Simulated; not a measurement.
**ZnSe: a line through an energy map**

How does the energy of ZnSe (P4/nmm, No. 129; 8 atoms in the cell) vary with amplitude of mode 8 (123 cm⁻¹), at amplitude of mode 11 (125 cm⁻¹) = −0.098 Å?

Method: DFT LDA+D3(BJ), scalar-relativistic, plane waves, PAW.

1 further run of the same task is left out (set aside as unsound or not needed).

### 1 The starting structure

The structure is tetragonal, space group P4/nmm (No. 129). Conventional cell: a = 3.955 Å, b = 3.955 Å, c = 4.835 Å, α = 90.00°, β = 90.00°, γ = 90.00°. Zn (site symmetry -4m2) has 4 Se at 2.46 Å and 4 Zn at 2.80 Å as nearest neighbours. Se (site symmetry 4mm) is surrounded by 4 Zn at 2.46 Å.

Structure file:

```
CELL_PARAMETERS angstrom
3.95500 0.00000 0.00000
0.00000 3.95500 0.00000
0.00000 0.00000 4.83519
ATOMIC_POSITIONS crystal
Zn 0.00000 0.00000 0.00000
Zn 0.50000 0.50000 0.00000
Se 0.00000 0.50000 0.30123
Se 0.50000 0.00000 0.69877
```

It goes back to an entry of the Materials Project, which need not be the stable form.

It is the result of an earlier relaxation at this level (volume 18.91 Å³/atom; gap on the mesh: 1.16 eV).

### 2 The scan

The energy is mapped over two normal modes frozen in (zone-centre modes of the cell shown, which folds in the wave vector (1/2, 1/2, 0) of the primitive cell).

The axes are (1) amplitude of mode 8 (123 cm⁻¹), largest displacement: 9 values from −0.128 Å; (2) amplitude of mode 11 (125 cm⁻¹), largest displacement: 9 values from −0.131 Å.

Nothing else is relaxed (the cell and all other modes fixed). Energies count from the relaxed high-symmetry cell. Points are written as (first, second).

The modes come from a phonon run on the reference cell, made beforehand.

Displacement patterns for an amplitude of 1 (Å):

```tsv
atom	x1	y1	z1	x2	y2	z2
Zn1	0.984	-0.180	0.000	-0.561	0.000	0.000
Zn2	-0.984	0.180	0.000	0.561	0.000	0.000
Zn3	0.180	-0.984	0.000	0.000	-0.561	0.000
Zn4	-0.180	0.984	0.000	0.000	0.561	0.000
Se5	0.000	0.000	0.000	0.000	0.000	0.000
Se6	0.000	0.000	0.000	0.000	0.000	0.000
Se7	0.000	0.000	0.000	0.000	0.000	1.000
Se8	0.000	0.000	0.000	0.000	0.000	-1.000
```

### 3 Grid point (−0.128 Å, −0.098 Å)

input.yaml

```yaml
crystal:
  lattice:
    - [0.0, 0.0, -4.8351856355]
    - [3.9550031951, 3.9550031951, 0.0]
    - [3.9550031951, -3.9550031951, 0.0]
  atoms:
    - { symbol: Zn, position: [0.0, 0.4939478331, 0.488137028] }
    - { symbol: Zn, position: [0.0, 0.0060521669, 0.011862972] }
    - { symbol: Zn, position: [0.0, 0.5199751744, -0.0257859795] }
    - { symbol: Zn, position: [0.0, -0.0199751744, 0.5257859795] }
    - { symbol: Se, position: [0.6987742972, 0.25, 0.75] }
    - { symbol: Se, position: [0.6987742972, 0.75, 0.25] }
    - { symbol: Se, position: [0.3215351609, 0.75, 0.75] }
    - { symbol: Se, position: [0.2809162447, 0.25, 0.25] }
basis:
  ecutwfc: 520.0
kpoints:
  mp_grid: { grid: [6, 6, 6] }
hamiltonian:
  xc: lda
  pseudopotentials: { kind: paw, paw: { folder: soft_1 } }
  dispersion: d3bj
scf:
  occupations: { method: gaussian, width: 0.05 }
output:
  forces: true
  stress: true
  eigenvalues: true
```

On the command line:

```bash
> dft run input.yaml --threads 4 --pin off --max-ram 8192MiB --backend cpu --events-out ev --progress --plain --runs-dir out
```

Log, cut to the lines that bear on the results:

```text
Warning: <dir> the record states the generating functional pbe (its physics header spells it `PBE`), which answers neither for hamiltonian.xc's functional nor for the lda family's — results may be inconsistent (PPs are generated against a specific XC)
[...]
Warning: the engine holds no damping parameters fitted to this dispersion correction and functional, so the run takes those fitted to pbe (hamiltonian.dispersion, under Limitations)
Warning: RAYON_NUM_THREADS=4 ignored (pool sized by the plan → 4); use --threads N
[...]
Pseudopotentials: kind: paw
Pseudopotential: Zn, paw, valence charge 12, recommended cutoff 420 eV (normal), <dir>
Pseudopotential: Se, paw, valence charge 16, recommended cutoff 420 eV (normal), <dir>
Functional definition: SPW92
[...]
Crystal: 8 atoms, lattice volume = 151.264 Å³
Basis set: ecut = 520 eV, 4077 PW (Γ)
Bands: 68, of which v1, the nominal top of the filled ones, is band 56 counted from 1 (55 counted from 0)
Symmetry: 2 space group operations
Space group: P2 (ITA 3), of the structure as read, at distance tolerance 5.3e-5 Å
k-points: 80 of 216 (time reversal used)
[...]
SCF iter   1: F=—  HF=-34527.064959 eV  |F-HF|=—  |Δ(HF+E_count)|=         —  Δρ=6.70e-2  dr2=7.46e0  ethr=3.10e-3  ⟨swp⟩=6.8  Hψ=23222  notcnv=0  defer=40
[...]
SCF iter  11: F=-34524.816963 eV  HF=-34524.816963 eV  |F-HF|=1.87e-8  |Δ(HF+E_count)|=   4.37e-8  Δρ=2.25e-6  dr2=9.95e-9  ethr=8.93e-11  ⟨swp⟩=10.2  Hψ=22601  notcnv=0
[...]
SCF converged after 11 iterations
Free energy (F): -34524.816963 eV
[...]
E sigma→0 (E₀):  -34524.816963 eV
Fermi energy:    9.689000 eV
[...]
--- Forces (eV/Å), atoms counted from 1 ---
  atom   1  Zn     0.29087554    -0.07901024     0.17074663
  atom   2  Zn    -0.29087554     0.07901024     0.17074663
  atom   3  Zn     0.07849532    -0.65817760     0.10005090
  atom   4  Zn    -0.07849532     0.65817760     0.10005090
  atom   5  Se     0.00000000     0.00000000    -0.03589132
  atom   6  Se     0.00000000     0.00000000    -0.03089060
  atom   7  Se     0.00000000     0.00000000     0.22383290
  atom   8  Se     0.00000000     0.00000000    -0.69864049
[...]
--- Stress (GPa, compression-positive) ---
        0.740995       0.067290       0.000000
        0.067290       0.290669       0.000000
        0.000000       0.000000       0.573414
  P = ⅓ Tr σ = 0.5350 GPa (5.350 kbar)
--- Band table (eV; the first three rows and the last of 80) ---
[...]
```

Wall time 58 s (4 threads of Arm Neoverse N1, shared host); peak memory 1.1 GiB.

On the map this point reads 188 meV.

### 4 Variant: mp_grid.grid [3, 3, 3], occupations.method tetrahedron, mixing.algorithm broyden, mixing.beta 0.2, ecutwfc left out, width left out

Changes to input.yaml since step 3:

```diff
@@ -14,6 +14,4 @@
     - { symbol: Se, position: [0.2809162447, 0.25, 0.25] }
-basis:
-  ecutwfc: 520.0
 kpoints:
-  mp_grid: { grid: [6, 6, 6] }
+  mp_grid: { grid: [3, 3, 3] }
 hamiltonian:
@@ -23,6 +21,7 @@
 scf:
-  occupations: { method: gaussian, width: 0.05 }
+  occupations: { method: tetrahedron }
+  mixing: { algorithm: broyden, beta: 0.2 }
 output:
   forces: true
+  eigenvalues: true
   stress: true
-  eigenvalues: true
```

On the command line:

```bash
> dft run input.yaml --threads 4 --pin off --max-ram 8192MiB --backend cpu --events-out ev --progress --plain --runs-dir out
```

Log, cut to the lines that bear on the results:

```text
Warning: output.forces, output.stress, relax.cell or npt_langevin: where a Kohn–Sham band that disperses or a degenerate level is filled in part under the method tetrahedron, the forces or the stress that this run publishes need not agree with its energy (scf.occupations.method in the [...]
Warning: <dir> the record states the generating functional pbe (its physics header spells it `PBE`), which answers neither for hamiltonian.xc's functional nor for the lda family's — results may be inconsistent (PPs are generated against a specific XC)
[...]
Warning: the engine holds no damping parameters fitted to this dispersion correction and functional, so the run takes those fitted to pbe (hamiltonian.dispersion, under Limitations)
Warning: RAYON_NUM_THREADS=4 ignored (pool sized by the plan → 4); use --threads N
band count auto-derived: 71 (N_el = 112.0; filled up to band 56; 68 by the electrons, moments and atoms)
[...]
[... 4 set-up lines as earlier in the session ...]
[...]
Crystal: 8 atoms, lattice volume = 151.264 Å³
Basis set: ecut = 420 eV, 3005 PW (Γ)
[...]
SCF iter  15: F=-34524.750828 eV  HF=-34524.750828 eV  |F-HF|=2.80e-8  |Δ(HF+E_count)|=   2.61e-8  Δρ=2.71e-6  dr2=6.80e-9  ethr=2.22e-11  ⟨swp⟩=3.2  Hψ=1886  notcnv=0
[...]
SCF converged after 15 iterations
Stability not checked: this state was not tested for a lower state beside it, because cold or Methfessel-Paxton smearing, or corrected tetrahedra, fill the levels in a way that the test cannot read (fill_not_monotonic; see scf.lower_state_search)
Free energy (F): -34524.750828 eV
[...]
E sigma→0 (E₀):  -34524.750828 eV
Fermi energy:    9.124784 eV
[...]
--- Forces (eV/Å), atoms counted from 1 ---
  atom   1  Zn     0.28907853    -0.07884433     0.17148264
  atom   2  Zn    -0.28907853     0.07884433     0.17148264
  atom   3  Zn     0.07828779    -0.65768734     0.10006127
  atom   4  Zn    -0.07828779     0.65768734     0.10006127
  atom   5  Se     0.00000000     0.00000000    -0.08118222
  atom   6  Se     0.00000000     0.00000000    -0.07637764
  atom   7  Se     0.00000000     0.00000000     0.27619904
  atom   8  Se     0.00000000     0.00000000    -0.66172201
[...]
--- Stress (GPa, compression-positive) ---
        0.878693       0.066154       0.000000
        0.066154       0.434009       0.000000
        0.000000       0.000000       0.582119
  P = ⅓ Tr σ = 0.6316 GPa (6.316 kbar)
--- Band table (eV; the first three rows and the last of 10) ---
[...]
```

Wall time 9.8 s (4 threads of Arm Neoverse N1, shared host); peak memory 0.5 GiB.

```tsv
run	ending	energy change	pressure (GPa)	gap (eV)	force (eV/Å)	cycles	time
step 3	converged	0	0.5	1.14	0.70	11	58 s
variant	converged	+8.3 meV/atom (σ→0)	0.6	1.14	0.67	15	9.8 s
```

Changing the k-point mesh, smearing, mixing and cutoff moves the energy by +8.3 meV/atom (σ→0 values), and the largest force goes from 0.70 to 0.67 eV/Å. More than one kind of setting changed, and this run alone doesn't tell their shares apart. Cost: 15 SCF cycles against 11, 9.8 s against 58 s. The variant is not converged in its settings.

### 5 Point (−0.096 Å, −0.098 Å)

Changes to input.yaml since step 3:

```diff
@@ -6,6 +6,6 @@
   atoms:
-    - { symbol: Zn, position: [0.0, 0.4939478331, 0.488137028] }
-    - { symbol: Zn, position: [0.0, 0.0060521669, 0.011862972] }
-    - { symbol: Zn, position: [0.0, 0.5199751744, -0.0257859795] }
-    - { symbol: Zn, position: [0.0, -0.0199751744, 0.5257859795] }
+    - { symbol: Zn, position: [0.0, 0.4972012508, 0.4928431469] }
+    - { symbol: Zn, position: [0.0, 0.0027987492, 0.0071568531] }
+    - { symbol: Zn, position: [0.0, 0.5167217567, -0.0210798606] }
+    - { symbol: Zn, position: [0.0, -0.0167217567, 0.5210798606] }
     - { symbol: Se, position: [0.6987742972, 0.25, 0.75] }
```

On the command line:

```bash
> dft run input.yaml --threads 4 --pin off --max-ram 8192MiB --backend cpu --events-out ev --progress --plain --runs-dir out
```

Log, cut to the lines that bear on the results:

```text
Warning: <dir> the record states the generating functional pbe (its physics header spells it `PBE`), which answers neither for hamiltonian.xc's functional nor for the lda family's — results may be inconsistent (PPs are generated against a specific XC)
[...]
Warning: the engine holds no damping parameters fitted to this dispersion correction and functional, so the run takes those fitted to pbe (hamiltonian.dispersion, under Limitations)
Warning: RAYON_NUM_THREADS=4 ignored (pool sized by the plan → 4); use --threads N
[...]
[... 4 set-up lines as earlier in the session ...]
[...]
Crystal: 8 atoms, lattice volume = 151.264 Å³
Basis set: ecut = 520 eV, 4077 PW (Γ)
Bands: 68, of which v1, the nominal top of the filled ones, is band 56 counted from 1 (55 counted from 0)
[... 2 set-up lines as earlier in the session ...]
k-points: 80 of 216 (time reversal used)
[...]
SCF iter   1: F=—  HF=-34527.123597 eV  |F-HF|=—  |Δ(HF+E_count)|=         —  Δρ=6.71e-2  dr2=7.48e0  ethr=3.10e-3  ⟨swp⟩=6.8  Hψ=23177  notcnv=0  defer=33
[...]
SCF iter  11: F=-34524.870359 eV  HF=-34524.870359 eV  |F-HF|=1.34e-8  |Δ(HF+E_count)|=   3.64e-8  Δρ=2.24e-6  dr2=9.22e-9  ethr=8.93e-11  ⟨swp⟩=10.1  Hψ=22674  notcnv=0
[...]
SCF converged after 11 iterations
Free energy (F): -34524.870359 eV
[...]
E sigma→0 (E₀):  -34524.870359 eV
Fermi energy:    9.686044 eV
[...]
--- Forces (eV/Å), atoms counted from 1 ---
  atom   1  Zn     0.15320917    -0.06077875     0.09763745
  atom   2  Zn    -0.15320917     0.06077875     0.09763745
  atom   3  Zn     0.06045323    -0.54516600     0.04614447
  atom   4  Zn    -0.06045323     0.54516600     0.04614447
  atom   5  Se     0.00000000     0.00000000    -0.02046679
  atom   6  Se     0.00000000     0.00000000    -0.01762539
  atom   7  Se     0.00000000     0.00000000     0.32925413
  atom   8  Se     0.00000000     0.00000000    -0.57871890
[...]
--- Stress (GPa, compression-positive) ---
        0.483830       0.037535       0.000000
        0.037535       0.156600       0.000000
        0.000000       0.000000       0.267561
  P = ⅓ Tr σ = 0.3027 GPa (3.027 kbar)
--- Band table (eV; the first three rows and the last of 80) ---
[...]
```

It took 58 s on 4 threads of Arm Neoverse N1, shared host; peak memory 1.1 GiB.

That is 134 meV from the zero.

### 6 Variant: preconditioner local_kerker, chi_scale 0.0

Changes to input.yaml since step 5:

```diff
@@ -24,5 +24,7 @@
   occupations: { method: gaussian, width: 0.05 }
+  mixing: { preconditioner: local_kerker }
+  initial_density: { chi_scale: 0.0 }
 output:
   forces: true
+  eigenvalues: true
   stress: true
-  eigenvalues: true
```

On the command line:

```bash
> dft run input.yaml --threads 4 --pin off --max-ram 8192MiB --backend cpu --events-out ev --progress --plain --runs-dir out
```

Log, cut to the lines that bear on the results:

```text
Warning: <dir> the record states the generating functional pbe (its physics header spells it `PBE`), which answers neither for hamiltonian.xc's functional nor for the lda family's — results may be inconsistent (PPs are generated against a specific XC)
[...]
Warning: the engine holds no damping parameters fitted to this dispersion correction and functional, so the run takes those fitted to pbe (hamiltonian.dispersion, under Limitations)
Warning: RAYON_NUM_THREADS=4 ignored (pool sized by the plan → 4); use --threads N
[...]
[... 4 set-up lines as earlier in the session ...]
[...]
Crystal: 8 atoms, lattice volume = 151.264 Å³
Basis set: ecut = 520 eV, 4077 PW (Γ)
Bands: 68, of which v1, the nominal top of the filled ones, is band 56 counted from 1 (55 counted from 0)
[... 2 set-up lines as earlier in the session ...]
k-points: 80 of 216 (time reversal used)
[...]
SCF iter   1: F=—  HF=-34526.238765 eV  |F-HF|=—  |Δ(HF+E_count)|=         —  Δρ=4.54e-2  dr2=4.49e0  ethr=3.10e-3  ⟨swp⟩=7.3  Hψ=23448  notcnv=0  defer=35
[...]
SCF iter  10: F=-34524.870359 eV  HF=-34524.870359 eV  |F-HF|=6.23e-9  |Δ(HF+E_count)|=   1.90e-7  Δρ=2.58e-6  dr2=6.85e-9  ethr=8.93e-11  ⟨swp⟩=3.2  Hψ=19557  notcnv=0
[...]
SCF converged after 10 iterations
Free energy (F): -34524.870359 eV
[...]
E sigma→0 (E₀):  -34524.870359 eV
Fermi energy:    9.686064 eV
[...]
--- Forces (eV/Å), atoms counted from 1 ---
  atom   1  Zn     0.15321830    -0.06077863     0.09763854
  atom   2  Zn    -0.15321830     0.06077863     0.09763854
  atom   3  Zn     0.06045322    -0.54515741     0.04614223
  atom   4  Zn    -0.06045322     0.54515741     0.04614223
  atom   5  Se     0.00000000     0.00000000    -0.02044608
  atom   6  Se     0.00000000     0.00000000    -0.01760417
  atom   7  Se     0.00000000     0.00000000     0.32923481
  atom   8  Se     0.00000000     0.00000000    -0.57874198
[...]
--- Stress (GPa, compression-positive) ---
        0.483775       0.037535       0.000000
        0.037535       0.156533       0.000000
        0.000000       0.000000       0.267588
  P = ⅓ Tr σ = 0.3026 GPa (3.026 kbar)
--- Band table (eV; the first three rows and the last of 80) ---
[...]
```

Run time: 61 s. Hardware: 4 threads of Arm Neoverse N1, shared host; peak memory 1 GiB.

```tsv
run	ending	energy change	pressure (GPa)	gap (eV)	force (eV/Å)	cycles	time
step 5	converged	0	0.3	1.15	0.58	11	58 s
variant	converged	0.0 meV/atom	0.3	1.15	0.58	10	61 s
```

Same state: the changed mixing and start leaves the energy within 0.5 meV/atom. Cost: 10 SCF cycles against 11.

### 7 Grid point (−0.064 Å, −0.098 Å)

Changes to input.yaml since step 5:

```diff
@@ -6,6 +6,6 @@
   atoms:
-    - { symbol: Zn, position: [0.0, 0.4972012508, 0.4928431469] }
-    - { symbol: Zn, position: [0.0, 0.0027987492, 0.0071568531] }
-    - { symbol: Zn, position: [0.0, 0.5167217567, -0.0210798606] }
-    - { symbol: Zn, position: [0.0, -0.0167217567, 0.5210798606] }
+    - { symbol: Zn, position: [0.0, 0.5004546684, 0.4975492659] }
+    - { symbol: Zn, position: [0.0, -0.0004546684, 0.0024507341] }
+    - { symbol: Zn, position: [0.0, 0.5134683391, -0.0163737416] }
+    - { symbol: Zn, position: [0.0, -0.0134683391, 0.5163737416] }
     - { symbol: Se, position: [0.6987742972, 0.25, 0.75] }
```

On the command line:

```bash
> dft run input.yaml --threads 4 --pin off --max-ram 8192MiB --backend cpu --events-out ev --progress --plain --runs-dir out
```

Log, cut to the lines that bear on the results:

```text
Warning: <dir> the record states the generating functional pbe (its physics header spells it `PBE`), which answers neither for hamiltonian.xc's functional nor for the lda family's — results may be inconsistent (PPs are generated against a specific XC)
[...]
Warning: the engine holds no damping parameters fitted to this dispersion correction and functional, so the run takes those fitted to pbe (hamiltonian.dispersion, under Limitations)
Warning: RAYON_NUM_THREADS=4 ignored (pool sized by the plan → 4); use --threads N
[...]
[... 4 set-up lines as earlier in the session ...]
[...]
Crystal: 8 atoms, lattice volume = 151.264 Å³
Basis set: ecut = 520 eV, 4077 PW (Γ)
Bands: 68, of which v1, the nominal top of the filled ones, is band 56 counted from 1 (55 counted from 0)
[... 2 set-up lines as earlier in the session ...]
k-points: 80 of 216 (time reversal used)
[...]
SCF iter   1: F=—  HF=-34527.165079 eV  |F-HF|=—  |Δ(HF+E_count)|=         —  Δρ=6.71e-2  dr2=7.49e0  ethr=3.10e-3  ⟨swp⟩=6.8  Hψ=23262  notcnv=0  defer=21
[...]
SCF iter  10: F=-34524.907920 eV  HF=-34524.907920 eV  |F-HF|=1.30e-7  |Δ(HF+E_count)|=   1.01e-6  Δρ=1.04e-5  dr2=9.84e-8  ethr=8.93e-11  ⟨swp⟩=9.1  Hψ=25629  notcnv=0
[...]
SCF converged after 10 iterations
Free energy (F): -34524.907920 eV
[...]
E sigma→0 (E₀):  -34524.907920 eV
Fermi energy:    9.684089 eV
[...]
--- Forces (eV/Å), atoms counted from 1 ---
  atom   1  Zn     0.02484717    -0.04122285     0.04367407
  atom   2  Zn    -0.02484717     0.04122285     0.04367407
  atom   3  Zn     0.04107058    -0.43434023     0.01005971
  atom   4  Zn    -0.04107058     0.43434023     0.01005971
  atom   5  Se     0.00000000     0.00000000    -0.00935886
  atom   6  Se     0.00000000     0.00000000    -0.00808871
  atom   7  Se     0.00000000     0.00000000     0.40398786
  atom   8  Se     0.00000000     0.00000000    -0.49400067
[...]
--- Stress (GPa, compression-positive) ---
        0.286554       0.016581       0.000000
        0.016581       0.073295       0.000000
        0.000000       0.000000       0.051520
  P = ⅓ Tr σ = 0.1371 GPa (1.371 kbar)
--- Band table (eV; the first three rows and the last of 80) ---
[...]
```

Run time: 57 s. Hardware: 4 threads of Arm Neoverse N1, shared host; peak memory 1.1 GiB.

Energy on the map's scale: 97 meV.

### 8 Point (−0.032 Å, −0.098 Å)

Changes to input.yaml since step 7:

```diff
@@ -6,6 +6,6 @@
   atoms:
-    - { symbol: Zn, position: [0.0, 0.5004546684, 0.4975492659] }
-    - { symbol: Zn, position: [0.0, -0.0004546684, 0.0024507341] }
-    - { symbol: Zn, position: [0.0, 0.5134683391, -0.0163737416] }
-    - { symbol: Zn, position: [0.0, -0.0134683391, 0.5163737416] }
+    - { symbol: Zn, position: [0.0, 0.5037080861, 0.5022553848] }
+    - { symbol: Zn, position: [0.0, -0.0037080861, -0.0022553848] }
+    - { symbol: Zn, position: [0.0, 0.5102149214, -0.0116676227] }
+    - { symbol: Zn, position: [0.0, -0.0102149214, 0.5116676227] }
     - { symbol: Se, position: [0.6987742972, 0.25, 0.75] }
```

On the command line:

```bash
> dft run input.yaml --threads 4 --pin off --max-ram 8192MiB --backend cpu --events-out ev --progress --plain --runs-dir out
```

Log, cut to the lines that bear on the results:

```text
Warning: <dir> the record states the generating functional pbe (its physics header spells it `PBE`), which answers neither for hamiltonian.xc's functional nor for the lda family's — results may be inconsistent (PPs are generated against a specific XC)
[...]
Warning: the engine holds no damping parameters fitted to this dispersion correction and functional, so the run takes those fitted to pbe (hamiltonian.dispersion, under Limitations)
Warning: RAYON_NUM_THREADS=4 ignored (pool sized by the plan → 4); use --threads N
[...]
[... 4 set-up lines as earlier in the session ...]
[...]
Crystal: 8 atoms, lattice volume = 151.264 Å³
Basis set: ecut = 520 eV, 4077 PW (Γ)
Bands: 68, of which v1, the nominal top of the filled ones, is band 56 counted from 1 (55 counted from 0)
[... 2 set-up lines as earlier in the session ...]
k-points: 80 of 216 (time reversal used)
[...]
SCF iter   1: F=—  HF=-34527.189660 eV  |F-HF|=—  |Δ(HF+E_count)|=         —  Δρ=6.71e-2  dr2=7.50e0  ethr=3.10e-3  ⟨swp⟩=6.8  Hψ=23238  notcnv=0  defer=23
[...]
SCF iter  10: F=-34524.930224 eV  HF=-34524.930225 eV  |F-HF|=7.07e-8  |Δ(HF+E_count)|=   7.10e-7  Δρ=1.04e-5  dr2=9.71e-8  ethr=8.93e-11  ⟨swp⟩=9.0  Hψ=25425  notcnv=0
[...]
SCF converged after 10 iterations
Free energy (F): -34524.930224 eV
[...]
E sigma→0 (E₀):  -34524.930224 eV
Fermi energy:    9.683154 eV
[...]
--- Forces (eV/Å), atoms counted from 1 ---
  atom   1  Zn    -0.09612923    -0.02081361     0.00828161
  atom   2  Zn     0.09612923     0.02081361     0.00828161
  atom   3  Zn     0.02077437    -0.32380554    -0.00831005
  atom   4  Zn    -0.02077437     0.32380554    -0.00831005
  atom   5  Se     0.00000000     0.00000000    -0.00261714
  atom   6  Se     0.00000000     0.00000000    -0.00229865
  atom   7  Se     0.00000000     0.00000000     0.44855453
  atom   8  Se     0.00000000     0.00000000    -0.44357702
[...]
--- Stress (GPa, compression-positive) ---
        0.148215       0.004130       0.000000
        0.004130       0.043047       0.000000
        0.000000       0.000000      -0.076914
  P = ⅓ Tr σ = 0.0381 GPa (0.381 kbar)
--- Band table (eV; the first three rows and the last of 80) ---
[...]
```

Run time: 59 s. Hardware: 4 threads of Arm Neoverse N1, shared host; peak memory 1.1 GiB.

Energy on the map's scale: 74 meV.

[end of part 1 of 2]
